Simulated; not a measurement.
# LaCoSi (P4/nmm): equation of state

How stiff is LaCoSi (P4/nmm)? Energies and pressures are computed at volumes on both sides of the relaxed cell and fitted.

Program: an electronic-structure code. Level of theory: DFT PBE, scalar-relativistic, plane waves, PAW. These are calculated values, not measurements.

Spin polarisation is switched off on purpose; where the compound carries moments, volume, stiffness and gap are then not the real material's.

## Step 1: Starting point

The structure is tetragonal, space group P4/nmm (No. 129). Conventional cell: a = 3.985 Å, b = 3.985 Å, c = 7.602 Å, α = 90.00°, β = 90.00°, γ = 90.00°. La (site symmetry 4mm) is surrounded by 4 Si at 3.05 Å and 4 Co at 3.08 Å. Co (site symmetry -4m2) has 4 Si at 2.32 Å as nearest neighbours. Si (site symmetry 4mm) has 4 Co at 2.32 Å and 4 La at 3.05 Å as nearest neighbours.

Coordinates:

```
La Co Si
1.0
     3.98456    0.00000    0.00000
     0.00000    3.98456    0.00000
     0.00000    0.00000    7.60207
La Co Si
2 2 2
Direct
  0.00000 0.50000 0.30920
  0.50000 0.00000 0.69080
  0.00000 0.00000 0.00000
  0.50000 0.50000 0.00000
  0.00000 0.50000 0.84328
  0.50000 0.00000 0.15672
```

This cell comes from an earlier session at PBE: 20.116 Å³/atom at 0.03 GPa, on a 10×10×6 mesh.

Volume factors to run: 0.980, 1.020, 0.960, 1.040.

## Step 2: Scaling the volume by 0.980

Contents of input.yaml:

```yaml
crystal:
  lattice:
    - [3.9578194929, 0.0, 0.0]
    - [0.0, 3.9578194929, 0.0]
    - [0.0, 0.0, 7.5510454199]
  atoms:
    - { symbol: La, position: [0.0, 0.5, 0.3092016277] }
    - { symbol: La, position: [0.5, 0.0, 0.6907983723] }
    - { symbol: Co, position: [0.0, 0.0, 0.0] }
    - { symbol: Co, position: [0.5, 0.5, 0.0] }
    - { symbol: Si, position: [0.0, 0.5, 0.843283815] }
    - { symbol: Si, position: [0.5, 0.0, 0.156716185] }
basis:
  ecutwfc: 420
  ecutrho_ratio: 4
kpoints:
  mp_grid: { grid: [10, 10, 6] }
hamiltonian:
  xc: pbe
scf:
  occupations: { method: gaussian, width: 0.05 }
output:
  forces: true
  stress: true
  eigenvalues: true
relax:
  f_tol: 0.01
  max_steps: 40
  cell: { stress_tol: 0.1, fix: [volume] }
```

Run with:

```sh
$ dft run input.yaml --threads 1 --pin off --max-ram 2560MiB --backend cpu --events-out ev --progress --plain --runs-dir out
```

Standard output:

```text
Warning: RAYON_NUM_THREADS=1 ignored (pool sized by the plan → 1); use --threads N
Engine: dft, aarch64-unknown-linux-gnu
Pseudopotentials: kind: paw
Pseudopotential: La, paw, valence charge 11, recommended cutoff 420 eV (normal), La.paw
Pseudopotential: Co, paw, valence charge 17, recommended cutoff 420 eV (normal), Co.paw
Pseudopotential: Si, paw, valence charge 4, recommended cutoff 420 eV (normal), Si.paw
Functional definition: PBE
  parameter kappa = 0.804
  parameter beta = 0.06672455060314922
  exchange = pbe_x(kappa = kappa, mu = beta*pi^2/3)
  correlation = pbe_c(beta = beta)
Crystal: 6 atoms, lattice volume = 118.282 Å³
Basis set: ecut = 420 eV, 2337 PW (Γ), exchange–correlation on 54×54×108 points (8 copies of the dense FFT grid, shifted against one another)
Bands: 39, of which v1, the nominal top of the filled ones, is band 32 counted from 1 (31 counted from 0)
Symmetry: 16 space group operations
Space group: P4/nmm (ITA 129), of the structure as read, at distance tolerance 4.9e-5 Å
k-points: 84 of 600
Non-local potential: La, projectors of the file, l = 0: 3, l = 1: 2, l = 2: 2, l = 3: 3
Non-local potential: Co, projectors of the file, l = 0: 3, l = 1: 2, l = 2: 3, l = 3: 1
Non-local potential: Si, projectors of the file, l = 0: 2, l = 1: 2, l = 2: 2
PAW form: soft (Blöchl's): semilocal exchange-correlation on the pseudo side does not see the compensation charge
PAW one-centre angular grid: La, 590 points (default); XC on 64 Gauss nodes
PAW one-centre angular grid: Co, 590 points (default); XC on 64 Gauss nodes
PAW one-centre angular grid: Si, 110 points (default); XC on 64 Gauss nodes
Initial density: superposition of atomic densities (neutral atoms: chi_scale 0, normalization atom), corrected by the library's trained network
Initial wavefunctions: pseudopotential atomic-orbital guess
Functional: x = pbe(κ = 0.804, μ = 0.2195149727645171), c = pbe(β = 0.06672455060314922)
SCF iter   1: F=—  HF=-24028.165342 eV  |F-HF|=—  |Δ(HF+E_count)|=         —  Δρ=4.00e-3  dr2=1.72e-2  ethr=1.77e-3  ⟨swp⟩=6.9  Hψ=15234  notcnv=0
preconditioner: auto → Kerker (q_TF=auto, 2.463 Å⁻¹)  [metal: Δε(μ)=0.008 eV  Ē_g=7.747 eV  σ=0.050 eV  W_gap=0.10  n_scr=36 (ndim 8)  ℏωp=22.6 eV  f_vac=0.000  D(μ)=3.68/eV (n_scr^D=28)]
SCF iter   2: F=—  HF=-24028.166663 eV  |F-HF|=—  |Δ(HF+E_count)|=   1.32e-3  Δρ=2.62e-3  dr2=7.35e-3  ethr=2.68e-5  ⟨swp⟩=2.2  Hψ=6443  notcnv=0  defer=81
SCF iter   3: F=—  HF=-24028.166966 eV  |F-HF|=—  |Δ(HF+E_count)|=   3.03e-4  Δρ=1.77e-3  dr2=3.18e-3  ethr=1.15e-5  ⟨swp⟩=2.1  Hψ=4502  notcnv=0  defer=81
SCF iter   4: F=—  HF=-24028.166825 eV  |F-HF|=—  |Δ(HF+E_count)|=   1.41e-4  Δρ=6.32e-4  dr2=5.63e-4  ethr=4.97e-6  ⟨swp⟩=1.1  Hψ=3125  notcnv=0  defer=81
SCF iter   5: F=—  HF=-24028.166831 eV  |F-HF|=—  |Δ(HF+E_count)|=   5.37e-6  Δρ=8.90e-5  dr2=2.93e-5  ethr=8.80e-7  ⟨swp⟩=2.4  Hψ=5004  notcnv=0  defer=81
SCF iter   6: F=—  HF=-24028.166824 eV  |F-HF|=—  |Δ(HF+E_count)|=   6.76e-6  Δρ=1.20e-4  dr2=1.17e-5  ethr=4.58e-8  ⟨swp⟩=2.3  Hψ=4745  notcnv=0  defer=83
SCF iter   7: F=—  HF=-24028.166823 eV  |F-HF|=—  |Δ(HF+E_count)|=   5.76e-7  Δρ=5.40e-5  dr2=2.39e-6  ethr=1.83e-8  ⟨swp⟩=1.0  Hψ=3124  notcnv=0  defer=83
SCF iter   8: F=—  HF=-24028.166823 eV  |F-HF|=—  |Δ(HF+E_count)|=   2.64e-7  Δρ=8.64e-6  dr2=1.29e-7  ethr=3.74e-9  ⟨swp⟩=2.0  Hψ=4162  notcnv=0  defer=83
SCF iter   9: F=-24028.166823 eV  HF=-24028.166823 eV  |F-HF|=1.05e-8  |Δ(HF+E_count)|=   2.09e-8  Δρ=2.78e-6  dr2=1.50e-8  ethr=1.56e-10  ⟨swp⟩=13.0  Hψ=14693  notcnv=0
SCF 1 converged in 9 iterations: F = -24028.166823 eV  dr2 = 1.50e-8
relax step   1: F+E_penalty+E_count = -24028.16682289 eV  Δ(F+E_penalty+E_count) = +0.000e0 eV  max|allowed force component| = 1.820e-1 eV/Å  Δτ_max = 0.0000 Å  P = +2.160 GPa  Ω = 118.282 Å³  fix = [volume]  reactions: volume +2.160 GPa  (9 SCF iters, dr2 threshold 1.00e-7 eV, accepted)
Initial density: handed on by an earlier stage of this run
Initial wavefunctions: those handed on with the density
iter 1 solved again at ethr=9.89e-4 eV; its pass at ethr=3.10e-3 eV (dr2=6.33e-1 eV) is discarded
SCF iter   1: F=—  HF=-24028.213102 eV  |F-HF|=—  |Δ(HF+E_count)|=         —  Δρ=1.27e-2  dr2=6.39e-1  ethr=9.89e-4  ⟨swp⟩=1.1  Hψ=19633  notcnv=0
preconditioner: auto → Kerker (q_TF=auto, 2.463 Å⁻¹)  [metal: Δε(μ)=0.006 eV  Ē_g=7.636 eV  σ=0.050 eV  W_gap=0.07  n_scr=36 (ndim 8)  ℏωp=22.6 eV  f_vac=0.000  D(μ)=3.66/eV (n_scr^D=28)]
SCF iter   2: F=—  HF=-24028.182852 eV  |F-HF|=—  |Δ(HF+E_count)|=   3.03e-2  Δρ=4.82e-3  dr2=1.76e-1  ethr=9.89e-4  ⟨swp⟩=1.4  Hψ=3325  notcnv=0
SCF iter   3: F=—  HF=-24028.166867 eV  |F-HF|=—  |Δ(HF+E_count)|=   1.60e-2  Δρ=1.87e-3  dr2=1.27e-2  ethr=2.75e-4  ⟨swp⟩=2.7  Hψ=4003  notcnv=0
SCF iter   4: F=—  HF=-24028.166035 eV  |F-HF|=—  |Δ(HF+E_count)|=   8.32e-4  Δρ=5.26e-4  dr2=3.40e-4  ethr=1.99e-5  ⟨swp⟩=2.0  Hψ=5105  notcnv=0
SCF iter   5: F=—  HF=-24028.165990 eV  |F-HF|=—  |Δ(HF+E_count)|=   4.49e-5  Δρ=9.71e-5  dr2=1.22e-5  ethr=5.31e-7  ⟨swp⟩=2.0  Hψ=4909  notcnv=0
SCF iter   6: F=—  HF=-24028.165991 eV  |F-HF|=—  |Δ(HF+E_count)|=   9.42e-7  Δρ=4.55e-5  dr2=4.43e-6  ethr=1.91e-8  ⟨swp⟩=2.3  Hψ=5789  notcnv=0
SCF iter   7: F=-24028.165991 eV  HF=-24028.165991 eV  |F-HF|=1.44e-7  |Δ(HF+E_count)|=   2.76e-7  Δρ=2.11e-5  dr2=2.71e-7  ethr=9.37e-10  ⟨swp⟩=8.2  Hψ=17532  notcnv=0
SCF 2 converged in 7 iterations: F = -24028.165991 eV  dr2 = 2.71e-7
relax step   2: F+E_penalty+E_count = -24028.16599089 eV  Δ(F+E_penalty+E_count) = +8.320e-4 eV  max|allowed force component| = 2.371e-1 eV/Å  Δτ_max = 0.0639 Å  P = +0.392 GPa  Ω = 118.282 Å³  energy of the carried Pulay correction = -4.900e-18 eV  fix = [volume]  (7 SCF iters, dr2 threshold 6.00e-7 eV, rejected (line search))
Basis set: ecut = 420 eV, 2329 PW (Γ), exchange–correlation on 54×54×108 points (8 copies of the dense FFT grid, shifted against one another)
iter 1 solved again at ethr=2.50e-4 eV; its pass at ethr=3.10e-3 eV (dr2=1.60e-1 eV) is discarded
SCF iter   1: F=—  HF=-24028.187429 eV  |F-HF|=—  |Δ(HF+E_count)|=         —  Δρ=6.58e-3  dr2=1.60e-1  ethr=2.50e-4  ⟨swp⟩=1.1  Hψ=16310  notcnv=0
preconditioner: auto → Kerker (q_TF=auto, 2.463 Å⁻¹)  [metal: Δε(μ)=0.017 eV  Ē_g=7.754 eV  σ=0.050 eV  W_gap=0.19  n_scr=36 (ndim 8)  ℏωp=22.6 eV  f_vac=0.000  D(μ)=4.78/eV (n_scr^D=38)]
SCF iter   2: F=—  HF=-24028.179847 eV  |F-HF|=—  |Δ(HF+E_count)|=   7.58e-3  Δρ=2.62e-3  dr2=5.05e-2  ethr=2.50e-4  ⟨swp⟩=1.3  Hψ=3321  notcnv=0
SCF iter   3: F=—  HF=-24028.174964 eV  |F-HF|=—  |Δ(HF+E_count)|=   4.88e-3  Δρ=1.02e-3  dr2=3.75e-3  ethr=7.89e-5  ⟨swp⟩=2.1  Hψ=3925  notcnv=0
SCF iter   4: F=—  HF=-24028.174707 eV  |F-HF|=—  |Δ(HF+E_count)|=   2.57e-4  Δρ=3.39e-4  dr2=1.30e-4  ethr=5.85e-6  ⟨swp⟩=1.9  Hψ=3811  notcnv=0
SCF iter   5: F=—  HF=-24028.174693 eV  |F-HF|=—  |Δ(HF+E_count)|=   1.42e-5  Δρ=7.66e-5  dr2=1.11e-5  ethr=2.03e-7  ⟨swp⟩=2.0  Hψ=5754  notcnv=0
SCF iter   6: F=—  HF=-24028.174698 eV  |F-HF|=—  |Δ(HF+E_count)|=   4.44e-6  Δρ=1.99e-5  dr2=6.50e-7  ethr=1.73e-8  ⟨swp⟩=1.2  Hψ=3421  notcnv=0
SCF iter   7: F=—  HF=-24028.174700 eV  |F-HF|=—  |Δ(HF+E_count)|=   2.72e-6  Δρ=6.49e-6  dr2=4.17e-8  ethr=1.02e-9  ⟨swp⟩=2.0  Hψ=5624  notcnv=0
SCF iter   8: F=—  HF=-24028.174700 eV  |F-HF|=—  |Δ(HF+E_count)|=  5.02e-10  Δρ=3.42e-6  dr2=8.04e-9  ethr=6.52e-11  ⟨swp⟩=2.0  Hψ=5418  notcnv=0
SCF iter   9: F=—  HF=-24028.174700 eV  |F-HF|=—  |Δ(HF+E_count)|=  6.08e-10  Δρ=7.84e-7  dr2=6.63e-10  ethr=1.26e-11  ⟨swp⟩=2.2  Hψ=5149  notcnv=0
SCF iter  10: F=-24028.174700 eV  HF=-24028.174700 eV  |F-HF|=0.00e0  |Δ(HF+E_count)|=  2.55e-11  Δρ=1.24e-7  dr2=2.14e-11  ethr=1.00e-12  ⟨swp⟩=8.1  Hψ=14316  notcnv=0
SCF 3 converged in 10 iterations: F = -24028.174700 eV  dr2 = 2.14e-11
relax step   3: F+E_penalty+E_count = -24028.17470031 eV  Δ(F+E_penalty+E_count) = -7.877e-3 eV  max|allowed force component| = 5.884e-2 eV/Å  Δτ_max = 0.0312 Å  P = +1.143 GPa  Ω = 118.282 Å³  energy of the carried Pulay correction = +9.800e-18 eV  fix = [volume]  reactions: volume +1.143 GPa  (10 SCF iters, accepted)
[... 10 lines left out ...]
relax step   4: F+E_penalty+E_count = -24028.17563308 eV  Δ(F+E_penalty+E_count) = -9.328e-4 eV  max|allowed force component| = 2.390e-2 eV/Å  Δτ_max = 0.0055 Å  P = +1.018 GPa  Ω = 118.282 Å³  fix = [volume]  reactions: volume +1.018 GPa  (6 SCF iters, dr2 threshold 2.16e-7 eV, accepted)
[... 9 lines left out ...]
relax step   5: F+E_penalty+E_count = -24028.17616136 eV  Δ(F+E_penalty+E_count) = -5.283e-4 eV  max|allowed force component| = 5.492e-3 eV/Å  Δτ_max = 0.0057 Å  P = +0.926 GPa  Ω = 118.282 Å³  fix = [volume]  reactions: volume +0.926 GPa  (6 SCF iters, dr2 threshold 6.02e-8 eV, accepted)
Basis set: ecut = 420 eV, 2337 PW (Γ), exchange–correlation on 54×54×100 points (8 copies of the dense FFT grid, shifted against one another)
Initial wavefunctions: pseudopotential atomic-orbital guess (no wavefunctions were taken with the density)
iter 1 solved again at ethr=1.05e-6 eV; its pass at ethr=3.10e-3 eV (dr2=6.75e-4 eV) is discarded
SCF iter   1: F=—  HF=-24028.176146 eV  |F-HF|=—  |Δ(HF+E_count)|=         —  Δρ=1.35e-4  dr2=5.71e-7  ethr=1.05e-6  ⟨swp⟩=3.1  Hψ=23971  notcnv=0
eigensolver tolerance schedule: the retry pair's looser diagonalisation over-reported the residual by 1180.61 of it (diagonalisation noise at 0.67 of the residual, at the tolerance the schedule requests for it); recorded, not acted on — ethr = c·dr2/N_el stays at c = 1.0e-1
preconditioner: auto → Kerker (q_TF=auto, 2.463 Å⁻¹)  [metal: Δε(μ)=0.014 eV  Ē_g=7.717 eV  σ=0.050 eV  W_gap=0.16  n_scr=36 (ndim 8)  ℏωp=22.6 eV  f_vac=0.000  D(μ)=4.50/eV (n_scr^D=38)]
SCF iter   2: F=—  HF=-24028.176144 eV  |F-HF|=—  |Δ(HF+E_count)|=   2.05e-6  Δρ=6.87e-5  dr2=1.65e-7  ethr=8.92e-10  ⟨swp⟩=3.0  Hψ=6715  notcnv=0
SCF iter   3: F=—  HF=-24028.176173 eV  |F-HF|=—  |Δ(HF+E_count)|=   2.92e-5  Δρ=2.33e-6  dr2=4.26e-9  ethr=2.57e-10  ⟨swp⟩=1.1  Hψ=3283  notcnv=0
SCF iter   4: F=—  HF=-24028.176173 eV  |F-HF|=—  |Δ(HF+E_count)|=   1.87e-9  Δρ=8.79e-7  dr2=1.62e-9  ethr=6.66e-12  ⟨swp⟩=2.1  Hψ=4183  notcnv=0
iter 5 did not close the SCF: its close was put off for the readings that it lacked (scf_convergence_deferred on its scf_iter line)
SCF iter   5: F=-24028.176173 eV  HF=-24028.176173 eV  |F-HF|=1.06e-10  |Δ(HF+E_count)|=  5.64e-10  Δρ=3.52e-7  dr2=2.17e-10  ethr=2.54e-12  ⟨swp⟩=2.3  Hψ=5044  notcnv=0
SCF iter   6: F=-24028.176173 eV  HF=-24028.176173 eV  |F-HF|=3.64e-12  |Δ(HF+E_count)|=  3.27e-11  Δρ=1.79e-7  dr2=1.07e-11  ethr=1.00e-12  ⟨swp⟩=6.9  Hψ=14186  notcnv=0
SCF 6 converged in 6 iterations: F = -24028.176173 eV  dr2 = 1.07e-11
relax step   6: F+E_penalty+E_count = -24028.17617307 eV  Δ(F+E_penalty+E_count) = -1.171e-5 eV  max|allowed force component| = 5.483e-3 eV/Å  Δτ_max = 0.0000 Å  P = +0.926 GPa  Ω = 118.282 Å³  fix = [volume]  reactions: volume +0.926 GPa  stress off target by 4.99e-2 GPa on what of the cell is left free  SCF on the basis re-selected at this cell (its energy is not comparable with the rows above)  (6 SCF iters)
basis re-selected at this cell: Δ(F+E_penalty+E_count) = -1.171e-5 eV, ΔP = -0.000 GPa vs the last step (what re-selecting the basis moved, of the pressure what is left beyond the Pulay correction that the steps carried, after the strain that the cell walked since its last selection, with what the two solves' SCF thresholds leave and, on support functions, any second-order correction that the steps lacked; it is no measure of the basis error at this ecutwfc). The dense FFT grid was sized anew with the basis: this SCF ran on 27×27×50 points, the steps before it on 27×27×54, so part of this shift can come from that change (see relax.cell in the input reference). This SCF's stress stands 4.99e-2 GPa from its target on what of the cell is left free (relax.cell.stress_tol is 1.00e-1 GPa) and its largest allowed force component is 5.48e-3 eV/Å (relax.f_tol is 1.00e-2 eV/Å): within both
SCF converged after 6 iterations
Free energy (F): -24028.176173 eV
Harris-Foulkes:  -24028.176173 eV  (|F-HF|=3.64e-12)
Internal energy: -24028.170551 eV  (E = F + TS)
E sigma→0 (E₀):  -24028.173362 eV
Entropy (-TS):   -0.005622 eV (-0.937 meV/atom)
Fermi energy:    12.862549 eV
--- Per-component energies (eV) ---
  E_band       = -673.775838
  E_kinetic    = 1385.410899
  E_local      = -11266.282295  (includes V_loc(G=0)·N_el)
  E_nonlocal   = 1149.417961
  E_hartree    = 4987.449946
  E_xc         = -712.458515
  E_vxc        = -806.246313  (∫ρ·V_xc dr)
  E_paw        = -14889.082807  (= ΣΔE_a)
  E_vpaw       = -1110.976128  (= ΣTr[D̂ρ^β])
  E_aug_tail   = 0.000229  (compensation charges beyond the density's cutoff)
  E_ewald      = -4682.625969
  E_smearing   = -0.005622  (= −TS)
  E_closure    = -0.000000  (closes the sum)
  Σ components = -24028.176173   (vs F -24028.176173, Δ=0.00e0)
--- Forces (eV/Å), atoms counted from 1 ---
  atom   1  La    -0.00000000     0.00000000    -0.00237288
  atom   2  La     0.00000000     0.00000000     0.00237288
  atom   3  Co     0.00000000     0.00000000    -0.00000000
  atom   4  Co     0.00000000     0.00000000     0.00000000
  atom   5  Si     0.00000000     0.00000000     0.00548283
  atom   6  Si     0.00000000     0.00000000    -0.00548283
  max |Σ_I F_I| component: 8.67e-19 eV/Å
--- Stress (GPa, compression-positive) ---
        0.951225      -0.000000       0.000000
       -0.000000       0.951225       0.000000
        0.000000       0.000000       0.876358
  P = ⅓ Tr σ = 0.9263 GPa (9.263 kbar)
--- Band table (eV; the first three rows and the last of 84) ---
  k-point 0: bands = ["-82.0608", "-82.0537", "-45.4267", "-45.4267", "-45.3837", "-45.3837", "-45.2567", "-45.2478", "-19.6014", "-19.5264", "-3.7434", "-3.2570", "-3.2570", "-3.2460", "-3.0909", "-3.0909", "3.2166", "5.1354", "8.4597", "9.3744", "9.7172", "9.7172", "9.9835", "10.4304", "10.6712", "10.6712", "11.8969", "11.9176", "11.9612", "11.9612", "12.5238", "12.5842", "12.5878", "12.9150", "13.8603", "14.4576", "14.4576", "14.6824", "14.7600"]
  k-point 1: bands = ["-82.0608", "-82.0536", "-45.4267", "-45.4267", "-45.3837", "-45.3837", "-45.2567", "-45.2478", "-19.6008", "-19.5270", "-3.7225", "-3.2730", "-3.2569", "-3.2569", "-3.0910", "-3.0910", "3.2689", "5.1116", "8.4214", "9.2393", "9.7128", "9.7128", "9.9837", "10.4690", "10.6696", "10.6696", "11.8660", "11.8884", "11.9846", "11.9846", "12.2721", "12.5238", "12.7627", "13.2381", "14.0674", "14.4927", "14.4927", "14.6611", "14.7489"]
  k-point 2: bands = ["-82.0608", "-82.0536", "-45.4267", "-45.4267", "-45.3836", "-45.3836", "-45.2567", "-45.2478", "-19.5995", "-19.5284", "-3.6712", "-3.3365", "-3.2568", "-3.2568", "-3.0911", "-3.0911", "3.3819", "5.0527", "8.3779", "8.9656", "9.7040", "9.7040", "9.9840", "10.5606", "10.6663", "10.6663", "11.7971", "11.8107", "11.9929", "12.0330", "12.0330", "12.5238", "13.0693", "13.5901", "14.5450", "14.5561", "14.5561", "14.6067", "14.7574"]
  k-point 83: bands = ["-82.0572", "-82.0572", "-45.4317", "-45.4317", "-45.3797", "-45.3797", "-45.2521", "-45.2521", "-19.4909", "-19.4909", "-3.7501", "-3.7501", "-3.5139", "-3.5139", "-3.3294", "-3.3294", "5.0559", "5.0559", "7.9241", "7.9241", "10.0389", "10.0389", "10.4934", "10.4934", "10.9208", "10.9208", "11.1066", "11.1066", "11.4971", "11.4971", "11.6784", "11.6784", "12.9594", "12.9594", "13.9648", "13.9648", "14.8984", "14.8984", "14.9207"]
--- Relaxed structure (5 steps of the walk, 4 accepted, 1 SCFs on fresh bases) ---
  F+E_penalty+E_count = -24028.17617307 eV   max|allowed force component| = 5.483e-3 eV/Å   (the final SCF, on the basis selected at the relaxed cell)
  cell:  # Å, volume = 118.2821 Å³
    - [3.9804737372107573, -7.764141769998514e-35, 0.0]
    - [-7.764141769998514e-35, 3.9804737372107573, 0.0]
    - [0.0, 0.0, 7.465338818530555]
  atoms:
    - { symbol: La, position: [-1.0296192360871677e-36, 0.5, 0.31311463886231355] }
    - { symbol: La, position: [0.5, 1.5840295939802456e-37, 0.6868853611376864] }
    - { symbol: Co, position: [1.1563416036055878e-36, -1.2672236751842057e-37, 0.0] }
    - { symbol: Co, position: [0.5, 0.5, 0.0] }
    - { symbol: Si, position: [-6.494521335319066e-37, 0.5, 0.840341454750635] }
    - { symbol: Si, position: [0.5, -9.8209834826776e-37, 0.15965854524936493] }
```

Run time: 6.6 min. Hardware: 1 thread of Arm Neoverse N1, shared host; peak memory 0.6 GiB.

The steps of the relaxation:

```csv
step,energy from step 1 (meV/atom),largest force component (eV/Å),pressure (GPa),volume (Å³/atom)
1,0.0,0.182,2.16,19.714
2,0.1,0.237,0.39,19.714
3,-1.3,0.059,1.14,19.714
4,-1.5,0.024,1.02,19.714
5,-1.6,0.005,0.93,19.714
6,-1.6,0.005,0.93,19.714
```

Step 1 is the start. Step 2 was tried and not accepted. Step 6 repeats the geometry before it on a plane-wave basis chosen anew for the final cell, which leaves the energy as it was.

Result: volume 19.714 Å³/atom, pressure 0.93 GPa, no gap.

(Continued in part 2 of 4.)
